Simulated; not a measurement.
## Molecular dynamics of Mg$_{7}$Ge$_{8}$N$_{16}$, charge -2

The input (input.yaml):

```yaml
accuracy: low
crystal:
  lattice:
    - [0.0, 6.741108, 5.277927]
    - [5.611015, 0.0, 5.277927]
    - [5.611015, 6.741108, 0.0]
  atoms:
    - { symbol: Mg, position: [0.6457127, 0.3539713, 0.2313305] }
    - { symbol: Mg, position: [0.9810145, 0.5186695, 0.3960287] }
    - { symbol: Mg, position: [0.1039713, 0.3957127, 0.0189855] }
    - { symbol: Mg, position: [0.7686695, 0.2310145, 0.8542873] }
    - { symbol: Ge, position: [0.0299609, 0.9776202, 0.09586] }
    - { symbol: Ge, position: [0.2276202, 0.2799609, 0.6465588] }
    - { symbol: Ge, position: [0.3534412, 0.15414, 0.2723798] }
    - { symbol: Ge, position: [0.90414, 0.1034412, 0.4700391] }
    - { symbol: "N", position: [0.3305431, 0.0750961, 0.5255946] }
    - { symbol: "N", position: [0.3250961, 0.5805431, 0.8187662] }
    - { symbol: "N", position: [0.1812338, 0.7244054, 0.1749039] }
    - { symbol: "N", position: [0.4744054, 0.9312338, 0.1694569] }
    - { symbol: "N", position: [0.1003197, 0.2667759, 0.2929411] }
    - { symbol: "N", position: [0.2070589, 0.1600367, 0.8996803] }
    - { symbol: "N", position: [0.4100367, 0.4570589, 0.4832241] }
    - { symbol: "N", position: [0.5167759, 0.3503197, 0.0899633] }
    - { symbol: Mg, position: [0.1457127, 0.8539713, 0.7313305] }
    - { symbol: Mg, position: [0.4810145, 0.0186695, 0.8960287] }
    - { symbol: Mg, position: [0.2686695, 0.7310145, 0.3542873] }
    - { symbol: Ge, position: [0.5299609, 0.4776202, 0.59586] }
    - { symbol: Ge, position: [0.7276202, 0.7799609, 0.1465588] }
    - { symbol: Ge, position: [0.8534412, 0.65414, 0.7723798] }
    - { symbol: Ge, position: [0.40414, 0.6034412, 0.9700391] }
    - { symbol: "N", position: [0.8305431, 0.5750961, 0.0255946] }
    - { symbol: "N", position: [0.8250961, 0.0805431, 0.3187662] }
    - { symbol: "N", position: [0.6812338, 0.2244054, 0.6749039] }
    - { symbol: "N", position: [0.9744054, 0.4312338, 0.6694569] }
    - { symbol: "N", position: [0.6003197, 0.7667759, 0.7929411] }
    - { symbol: "N", position: [0.7070589, 0.6600367, 0.3996803] }
    - { symbol: "N", position: [0.9100367, 0.9570589, 0.9832241] }
    - { symbol: "N", position: [0.0167759, 0.8503197, 0.5899633] }
total_charge: -2
basis:
  ecutwfc: 420.0
kpoints:
  mp_grid: { grid: [1, 1, 1] }
hamiltonian:
  xc: pbesol
scf:
  occupations: { method: fermi_dirac, width: 0.05 }
  lower_state_search: "off"
md:
  timestep: 1.5
  n_steps: 180
  ensemble: nvt_langevin
  temperature: 1500.0
  initial_velocities: maxwell_boltzmann
  seed: 282923
  friction: 0.01
```

Run as:

```bash
$ dft run input.yaml --threads 1 --pin off --max-ram 3072MiB --backend cpu --events-out ev --progress --plain --runs-dir out
```

It starts from an unrelaxed structure (largest force component 1.46 eV/Å).

Output, in part (step lines):

```
md step     0: t =     0.00 fs  T =  1451.6 K  F+E_penalty+E_count = -53466.10911426 eV  E_kin = 5.816700 eV  (12 SCF iters)
md step     1: t =     1.50 fs  T =  1369.3 K  F+E_penalty+E_count = -53465.92067877 eV  E_kin = 5.486789 eV  (9 SCF iters)
md step     2: t =     3.00 fs  T =  1290.5 K  F+E_penalty+E_count = -53465.58019076 eV  E_kin = 5.170911 eV  (9 SCF iters)
md step     3: t =     4.50 fs  T =  1209.9 K  F+E_penalty+E_count = -53465.12029299 eV  E_kin = 4.848292 eV  (8 SCF iters)
md step     4: t =     6.00 fs  T =  1069.5 K  F+E_penalty+E_count = -53464.58828117 eV  E_kin = 4.285382 eV  (8 SCF iters)
md step     5: t =     7.50 fs  T =   976.7 K  F+E_penalty+E_count = -53464.06696168 eV  E_kin = 3.913865 eV  (6 SCF iters)
md step     6: t =     9.00 fs  T =   933.0 K  F+E_penalty+E_count = -53463.61427322 eV  E_kin = 3.738560 eV  (7 SCF iters)
md step     7: t =    10.50 fs  T =   927.5 K  F+E_penalty+E_count = -53463.26424460 eV  E_kin = 3.716552 eV  (7 SCF iters)
[... lines left out ...]
```

The steps, from the saved trajectory:

| time (fs) | T (K) | potential energy less start (eV) |
| --- | --- | --- |
| 0.0 | 1452 | 0.000 |
| 9.0 | 933 | 2.495 |
| 18.0 | 919 | 2.993 |
| 27.0 | 1148 | 3.077 |
| 36.0 | 1084 | 4.001 |
| 45.0 | 922 | 4.227 |
| 54.0 | 1064 | 4.551 |
| 63.0 | 1292 | 3.770 |
| 72.0 | 1105 | 5.240 |
| 81.0 | 1200 | 5.313 |
| 90.0 | 1381 | 5.019 |
| 99.0 | 1411 | 4.367 |
| 108.0 | 1276 | 5.287 |
| 117.0 | 1587 | 4.288 |
| 126.0 | 1629 | 4.498 |
| 135.0 | 1369 | 5.583 |
| 144.0 | 1655 | 4.755 |
| 153.0 | 1842 | 4.216 |
| 162.0 | 1296 | 6.005 |
| 171.0 | 1301 | 6.216 |
| 180.0 | 1337 | 6.209 |
| 189.0 | 1377 | 6.172 |
| 198.0 | 1768 | 4.959 |
| 207.0 | 1459 | 5.402 |
| 216.0 | 1490 | 5.368 |
| 225.0 | 1586 | 5.149 |
| 234.0 | 1701 | 4.750 |
| 243.0 | 1618 | 5.376 |
| 252.0 | 1726 | 5.400 |
| 261.0 | 1607 | 6.042 |
| 270.0 | 1372 | 7.310 |

All steps were run. A run of 0.27 ps of so small a system gives no equilibrium averages. Limits of this set-up: coarse k mesh, low accuracy level, charged cell in a uniform background, uncorrected.

Mean squared displacements from the first frame to the last, about the centre of mass: Mg 0.08 Å², Ge 0.06 Å², N 0.06 Å².

Last frame:

```xyz
31
Lattice="0.0000 6.7411 5.2779 5.6110 0.0000 5.2779 5.6110 6.7411 0.0000" Properties=species:S:1:pos:R:3
Mg 3.270 6.043 5.372
Mg 5.223 9.563 7.440
Mg 2.300 0.902 2.620
Mg 5.901 11.065 4.964
Ge 6.170 0.890 5.007
Ge 5.007 5.866 2.198
Ge 2.299 4.241 2.426
Ge 3.194 9.328 5.311
N 3.407 5.398 1.729
N 7.724 7.828 4.659
N 5.069 2.320 4.583
N 6.182 4.323 7.231
N 3.070 2.705 1.846
N 5.817 7.601 1.627
N 5.233 5.907 4.255
N 2.465 4.175 4.338
Mg 8.804 5.987 5.147
Mg 5.173 9.529 2.669
Mg 5.711 4.225 5.156
Ge 6.076 7.560 5.400
Ge 5.447 5.951 7.983
Ge 7.799 10.937 7.774
Ge 8.944 9.056 5.234
N 3.478 5.838 7.453
N 2.199 7.726 4.566
N 5.048 9.079 4.861
N 6.041 11.129 6.954
N 8.768 9.601 7.067
N 6.093 7.691 7.195
N 10.618 12.925 9.802
N 7.803 3.917 4.393
```

Run time: 7.7 min on 1 thread of Intel(R) Xeon(R) 6975P-C (Granite Rapids) (shared host), peak memory 0.62 GiB.
